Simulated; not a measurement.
# ClGeH₆NSi₂: a spread of methods and bases

Aim: run ClGeH₆NSi₂ under a spread of inputs, and see what each costs and gives.

Method: the settings change from run to run; program: unnamed code, Gaussian basis.

## (1) The relaxed structure

An earlier PBE0-D4 in a triple-zeta def2 set relaxation fixed the geometry.

11 atoms, charge 0, spin multiplicity 1.

Atoms are counted from 1 here; the program's logs count them from 0.

Bond lengths: Si1–N2 1.745 Å, Si1–H6 1.485 Å, Si1–H7 1.485 Å, Si1–H8 1.490 Å, N2–Si3 1.754 Å, N2–Ge4 1.845 Å, Si3–H9 1.491 Å, Si3–H10 1.482 Å, Si3–H11 1.481 Å, Ge4–Cl5 2.212 Å. Angles: N2–Si1–H6 111.3°, N2–Si1–H7 111.3°, N2–Si1–H8 106.8°, H6–Si1–H7 108.7°, H6–Si1–H8 109.3°, H7–Si1–H8 109.3°, Si1–N2–Si3 118.0°, Si1–N2–Ge4 116.8°, Si3–N2–Ge4 125.2°, N2–Si3–H9 105.5°, N2–Si3–H10 111.7°, N2–Si3–H11 111.7°, H9–Si3–H10 108.6°, H9–Si3–H11 108.6°, H10–Si3–H11 110.5°, N2–Ge4–Cl5 97.6°.

## (2) rPW86-PBE/x2c-TZVPPall

Set apart from the defaults: charge +1, multiplicity 2, restricted open-shell orbitals, atoms shaken by 0.15 Å, a grid of angular degree 11, rVV10 dispersion, high accuracy.

Input file in.yaml:

```yaml
crystal:
  periodic: [false, false, false]
  atoms:
    - {symbol: Si, position_ang: [0.960609, 1.478734, -0.015717]}
    - {symbol: N, position_ang: [-0.062471, -0.206921, -0.593603]}
    - {symbol: Si, position_ang: [-0.310668, -0.908579, 1.110067]}
    - {symbol: Ge, position_ang: [-0.227827, -0.654470, -2.201603]}
    - {symbol: Cl, position_ang: [-1.448590, -2.350650, -1.826464]}
    - {symbol: H, position_ang: [0.403711, 2.410494, 0.579149]}
    - {symbol: H, position_ang: [2.042849, 1.136982, 0.374009]}
    - {symbol: H, position_ang: [0.976729, 2.120691, -1.445884]}
    - {symbol: H, position_ang: [-0.164053, -0.144671, 1.848275]}
    - {symbol: H, position_ang: [-0.099573, -2.344737, 1.031940]}
    - {symbol: H, position_ang: [-2.025946, -1.053099, 0.890416]}
basis:
  gaussian: {orbitals: x2c-TZVPPall, final_grid: {core_spheres: 5, valence_spheres: 4, degree: 11}}
total_charge: 1
magnetization: {spin_polarized: false, initial_magnetization: 1}
hamiltonian: {xc: {name: rPW86-PBE}, dispersion: rvv10}
accuracy: high
output: {forces: true}
```

Run with:

```sh
dft run in.yaml --threads 4 --pin off --events-out ev --progress --plain --max-ram 11315MiB
```

Log, cut to the lines that bear on the results:

```text
Functional definition: rPW86-PBE+rVV10
  name "rPW86-PBE+rVV10"
  cite "Murray, Lee & Langreth, J. Chem. Theory Comput. 5, 2754 (2009) doi:10.1021/ct900365q"
  cite "Perdew, Burke & Ernzerhof, Phys. Rev. Lett. 77, 3865 (1996) doi:10.1103/PhysRevLett.77.3865"
  cite "Vydrov & Van Voorhis, J. Chem. Phys. 133, 244103 (2010) doi:10.1063/1.3521275"
  cite "Sabatini, Gorni & de Gironcoli, Phys. Rev. B 87, 041108(R) (2013) doi:10.1103/PhysRevB.87.041108"
  parent "pbe"
[...]
4967 factors; integrals over basis functions are off by at most 4.7e-8 eV
[...]
mean field -87084.02284613 eV, -3200.2788119247 hartree, gradient 6.6e-8 eV, S^2 0.750000; 8 other end points of the search recorded, 0 dependent functions left out
[...]
reference -87084.02287032 eV, -3200.2788128137 hartree; 45, 44 occupied and 244, 245 virtual orbitals, 4967 factors
Total energy: -87084.02287032 eV, -3200.2788128137 hartree
Relativity: scalar
Atom 0 at     0.960609     1.478734    -0.015717 Å, force    -5.575695    -2.493385   -10.125883 eV/Å
Atom 1 at    -0.062471    -0.206921    -0.593603 Å, force     1.641338     3.637035     7.280290 eV/Å
Atom 2 at    -0.310668    -0.908579     1.110067 Å, force    -6.163341   -14.215086   -15.899527 eV/Å
Atom 3 at    -0.227827    -0.654470    -2.201603 Å, force     0.192495    -1.026491    -3.823996 eV/Å
Atom 4 at    -1.448590    -2.350650    -1.826464 Å, force    -0.991502    -0.975981    -0.413254 eV/Å
Atom 5 at     0.403711     2.410494     0.579149 Å, force    -4.035737     4.966465     4.361986 eV/Å
Atom 6 at     2.042849     1.136982     0.374009 Å, force     8.571228    -2.971658     3.275929 eV/Å
Atom 7 at     0.976729     2.120691    -1.445884 Å, force     0.421650    -0.522776     0.839611 eV/Å
Atom 8 at    -0.164053    -0.144671     1.848275 Å, force     3.412571    13.606917    13.595340 eV/Å
Atom 9 at    -0.099573    -2.344737     1.031940 Å, force     0.782284    -0.351487     0.601058 eV/Å
Atom 10 at    -2.025946    -1.053099     0.890416 Å, force     1.744710     0.346445     0.308447 eV/Å
Dipole moment:     0.388333     0.400030     0.685913 e Å
```

Wall time 25 s (4 threads of AMD EPYC 9R45, shared host); peak memory 2.4 GiB.

Largest force 22.200 eV/Å.

## (3) B3LYP/cc-pVTZ-DK

This run has multiplicity 3, D3(BJ) with three-body dispersion, the search for lower states set to off.

Input file in.yaml:

```yaml
crystal:
  periodic: [false, false, false]
  atoms:
    - {symbol: Si, position_ang: [0.881863, 1.470943, -0.169038]}
    - {symbol: N, position_ang: [0.009890, -0.012926, -0.455106]}
    - {symbol: Si, position_ang: [-0.556969, -0.915743, 0.938264]}
    - {symbol: Ge, position_ang: [-0.237698, -0.507336, -2.215658]}
    - {symbol: Cl, position_ang: [-1.345112, -2.385604, -1.840530]}
    - {symbol: H, position_ang: [0.043935, 2.457167, 0.559953]}
    - {symbol: H, position_ang: [2.120132, 1.225386, 0.613766]}
    - {symbol: H, position_ang: [1.243995, 2.022794, -1.504309]}
    - {symbol: H, position_ang: [-0.131150, -0.123690, 2.127535]}
    - {symbol: H, position_ang: [0.070251, -2.255982, 1.013963]}
    - {symbol: H, position_ang: [-2.033837, -1.032009, 0.951858]}
basis:
  gaussian: {orbitals: cc-pVTZ-DK}
magnetization: {spin_polarized: true, initial_magnetization: 2}
hamiltonian: {xc: {name: B3LYP}, dispersion: d3bjatm}
scf: {lower_state_search: off}
output: {forces: true}
```

The command is unchanged.

Log, cut to the lines that bear on the results:

```text
Functional definition: B3LYP
  name "B3LYP"
  cite "Stephens, Devlin, Chabalowski & Frisch, J. Phys. Chem. 98, 11623 (1994) doi:10.1021/j100096a001"
  cite "Becke, Phys. Rev. A 38, 3098 (1988) doi:10.1103/PhysRevA.38.3098"
  cite "Lee, Yang & Parr, Phys. Rev. B 37, 785 (1988) doi:10.1103/PhysRevB.37.785"
  cite "Vosko, Wilk & Nusair, Can. J. Phys. 58, 1200 (1980) doi:10.1139/p80-159"
[...]
1816 factors; their error is unknown
[...]
mean field -87054.18060360 eV, -3199.1821297393 hartree, gradient 4.5e-6 eV, S^2 2.004038; 0 other end points of the search recorded, 0 dependent functions left out
[...]
reference -87054.18091702 eV, -3199.1821412573 hartree; 46, 44 occupied and 213, 215 virtual orbitals, 1816 factors
Total energy: -87054.88028844 eV, -3199.2078426828 hartree
Relativity: scalar
[...]
Atom 2 at    -0.556969    -0.915743     0.938264 Å, force    -0.164474    -0.280924    -0.092583 eV/Å
Atom 3 at    -0.237698    -0.507336    -2.215658 Å, force    -0.404961    -0.683534     0.100200 eV/Å
Atom 4 at    -1.345112    -2.385604    -1.840530 Å, force    -0.116779    -0.229031    -0.611528 eV/Å
Atom 5 at     0.043935     2.457167     0.559953 Å, force     0.043363    -0.022931    -0.031539 eV/Å
Atom 6 at     2.120132     1.225386     0.613766 Å, force    -0.039867     0.027207    -0.033132 eV/Å
Atom 7 at     1.243995     2.022794    -1.504309 Å, force    -0.011535    -0.015935     0.051925 eV/Å
Atom 8 at    -0.131150    -0.123690     2.127535 Å, force     0.050236     0.076386    -0.147410 eV/Å
Atom 9 at     0.070251    -2.255982     1.013963 Å, force    -0.050983     0.039400     0.016686 eV/Å
Atom 10 at    -2.033837    -1.032009     0.951858 Å, force     0.058101    -0.022220     0.021348 eV/Å
Dipole moment:     0.146466     0.251004     0.005930 e Å
Checks for a lower state left out: stability, starts, cluster_reference, orbital_swaps, neighbouring_geometries, increment
```

Wall time 4.3 s (4 threads of AMD EPYC 9R45, shared host); peak memory 1.2 GiB.

Largest force 1.208 eV/Å, dipole 1.40 D, ⟨S²⟩ 2.004.

## (4) revPBE/def2-mTZVP

Options: density fitting with def2-universal-jkfit, D3(BJ) with three-body dispersion, high accuracy.

in.yaml: that of step 3 with these lines changed.

```diff
@@ -15,6 +15,4 @@
 basis:
-  gaussian: {orbitals: cc-pVTZ-DK}
-magnetization: {spin_polarized: true, initial_magnetization: 2}
-hamiltonian: {xc: {name: B3LYP}, dispersion: d3bjatm}
-scf: {lower_state_search: off}
-output: {forces: true}
+  gaussian: {orbitals: def2-mTZVP, fitting: {mean_field: def2-universal-jkfit}}
+hamiltonian: {xc: {name: revPBE}, dispersion: d3bjatm}
+accuracy: high
```

Launched as before.

Log:

```text
Functional definition: revPBE
  name "revPBE"
  cite "Zhang & Yang, Phys. Rev. Lett. 80, 890 (1998) doi:10.1103/PhysRevLett.80.890"
  cite "Perdew, Burke & Ernzerhof, Phys. Rev. Lett. 77, 3865 (1996) doi:10.1103/PhysRevLett.77.3865"
  parameter kappa = 1.245
  parameter beta = 0.06672455060314922
  exchange = pbe_x(kappa = kappa, mu = beta*pi^2/3)
  correlation = pbe_c(beta = beta)
835 factors; integrals over basis functions are off by at most 6.0e-1 eV
mean field evaluation 1: about -86364.7274 eV, gradient 7.8e1 eV
mean field evaluation 2: about -86282.3816 eV, gradient 1.7e2 eV
mean field evaluation 4: about -86375.6070 eV, gradient 1.8e1 eV
mean field evaluation 8: about -86376.4943 eV, gradient 1.7e-1 eV
mean field evaluation 16: about -86376.4953 eV, gradient 3.6e-5 eV
mean field -86376.49531227 eV, -3174.2776546344 hartree, gradient 2.9e-8 eV, S^2 0.000000; 0 other end points of the search recorded, 0 dependent functions left out
reference -86376.49531777 eV, -3174.2776548366 hartree; 45, 45 occupied and 94, 94 virtual orbitals, 835 factors
Total energy: -86377.33780902 eV, -3174.3086158190 hartree
```

Run time: 1.1 s. Hardware: 4 threads of AMD EPYC 9R45, shared host; peak memory 0.25 GiB.

## (5) B3LYP5/cc-pVTZ

Set apart from the defaults: atoms shaken by 0.08 Å.

Input file in.yaml:

```yaml
crystal:
  periodic: [false, false, false]
  atoms:
    - {symbol: Si, position_ang: [0.815574, 1.435734, -0.091932]}
    - {symbol: N, position_ang: [0.091762, -0.050735, -0.511565]}
    - {symbol: Si, position_ang: [-0.642930, -0.885039, 0.940963]}
    - {symbol: Ge, position_ang: [-0.172891, -0.615800, -2.163953]}
    - {symbol: Cl, position_ang: [-1.223267, -2.448671, -1.912383]}
    - {symbol: H, position_ang: [0.173006, 2.459822, 0.624693]}
    - {symbol: H, position_ang: [2.046962, 1.298067, 0.498950]}
    - {symbol: H, position_ang: [1.211305, 2.031591, -1.527639]}
    - {symbol: H, position_ang: [-0.208844, -0.092555, 2.214618]}
    - {symbol: H, position_ang: [0.038666, -2.085165, 0.994258]}
    - {symbol: H, position_ang: [-1.988867, -1.032417, 0.965382]}
basis:
  gaussian: {orbitals: cc-pVTZ}
hamiltonian: {xc: {name: B3LYP5}}
```

Launched as before.

Log, cut to the lines that bear on the results:

```text
Functional definition: B3LYP5
  name "B3LYP5"
  cite "Stephens, Devlin, Chabalowski & Frisch, J. Phys. Chem. 98, 11623 (1994) doi:10.1021/j100096a001"
  cite "Becke, Phys. Rev. A 38, 3098 (1988) doi:10.1103/PhysRevA.38.3098"
  cite "Lee, Yang & Parr, Phys. Rev. B 37, 785 (1988) doi:10.1103/PhysRevB.37.785"
  cite "Vosko, Wilk & Nusair, Can. J. Phys. 58, 1200 (1980) doi:10.1139/p80-159"
[...]
1805 factors; their error is unknown
[...]
mean field -86381.67842072 eV, -3174.4681303570 hartree, gradient 1.7e-5 eV, S^2 0.000000; 0 other end points of the search recorded, 0 dependent functions left out
reference -86381.67872794 eV, -3174.4681416469 hartree; 45, 45 occupied and 214, 214 virtual orbitals, 1805 factors
Total energy: -86381.67872794 eV, -3174.4681416469 hartree
```

It took 1.8 s on 4 threads of AMD EPYC 9R45, shared host; peak memory 0.85 GiB.

## (6) BLYP/pcseg-2

This run has D3(BJ) with three-body dispersion.

Input file in.yaml:

```yaml
crystal:
  periodic: [false, false, false]
  atoms:
    - {symbol: Si, position_ang: [0.881863, 1.470943, -0.169038]}
    - {symbol: N, position_ang: [0.009890, -0.012926, -0.455106]}
    - {symbol: Si, position_ang: [-0.556969, -0.915743, 0.938264]}
    - {symbol: Ge, position_ang: [-0.237698, -0.507336, -2.215658]}
    - {symbol: Cl, position_ang: [-1.345112, -2.385604, -1.840530]}
    - {symbol: H, position_ang: [0.043935, 2.457167, 0.559953]}
    - {symbol: H, position_ang: [2.120132, 1.225386, 0.613766]}
    - {symbol: H, position_ang: [1.243995, 2.022794, -1.504309]}
    - {symbol: H, position_ang: [-0.131150, -0.123690, 2.127535]}
    - {symbol: H, position_ang: [0.070251, -2.255982, 1.013963]}
    - {symbol: H, position_ang: [-2.033837, -1.032009, 0.951858]}
basis:
  gaussian: {orbitals: pcseg-2}
hamiltonian: {xc: {name: BLYP}, dispersion: d3bjatm}
```

Same command.

Log:

```text
Functional definition: BLYP
  name "BLYP"
  cite "Becke, Phys. Rev. A 38, 3098 (1988) doi:10.1103/PhysRevA.38.3098"
  cite "Lee, Yang & Parr, Phys. Rev. B 37, 785 (1988) doi:10.1103/PhysRevB.37.785"
  parameter beta = 0.0042
  parameter a = 0.04918
  parameter b = 0.132
  parameter c = 0.2533
  parameter d = 0.349
  exchange = b88_x(beta = beta)
  correlation = lyp_c(a = a, b = b, c = c, d = d)
1622 factors; their error is unknown
mean field evaluation 1: about -86376.3408 eV, gradient 8.6e1 eV
mean field evaluation 2: about -86274.8633 eV, gradient 1.8e2 eV
mean field evaluation 4: about -86389.8885 eV, gradient 2.1e1 eV
mean field evaluation 8: about -86391.0295 eV, gradient 2.0e-1 eV
mean field evaluation 16: about -86390.9611 eV, gradient 2.9e-4 eV
mean field -86390.96108494 eV, -3174.8092619748 hartree, gradient 6.5e-5 eV, S^2 0.000000; 0 other end points of the search recorded, 0 dependent functions left out
reference -86390.96154683 eV, -3174.8092789490 hartree; 45, 45 occupied and 214, 214 virtual orbitals, 1622 factors
Total energy: -86391.79719908 eV, -3174.8399886028 hartree
```

Run time: 1.1 s. Hardware: 4 threads of AMD EPYC 9R45, shared host; peak memory 0.42 GiB.

(Continued in part 2 of 2.)
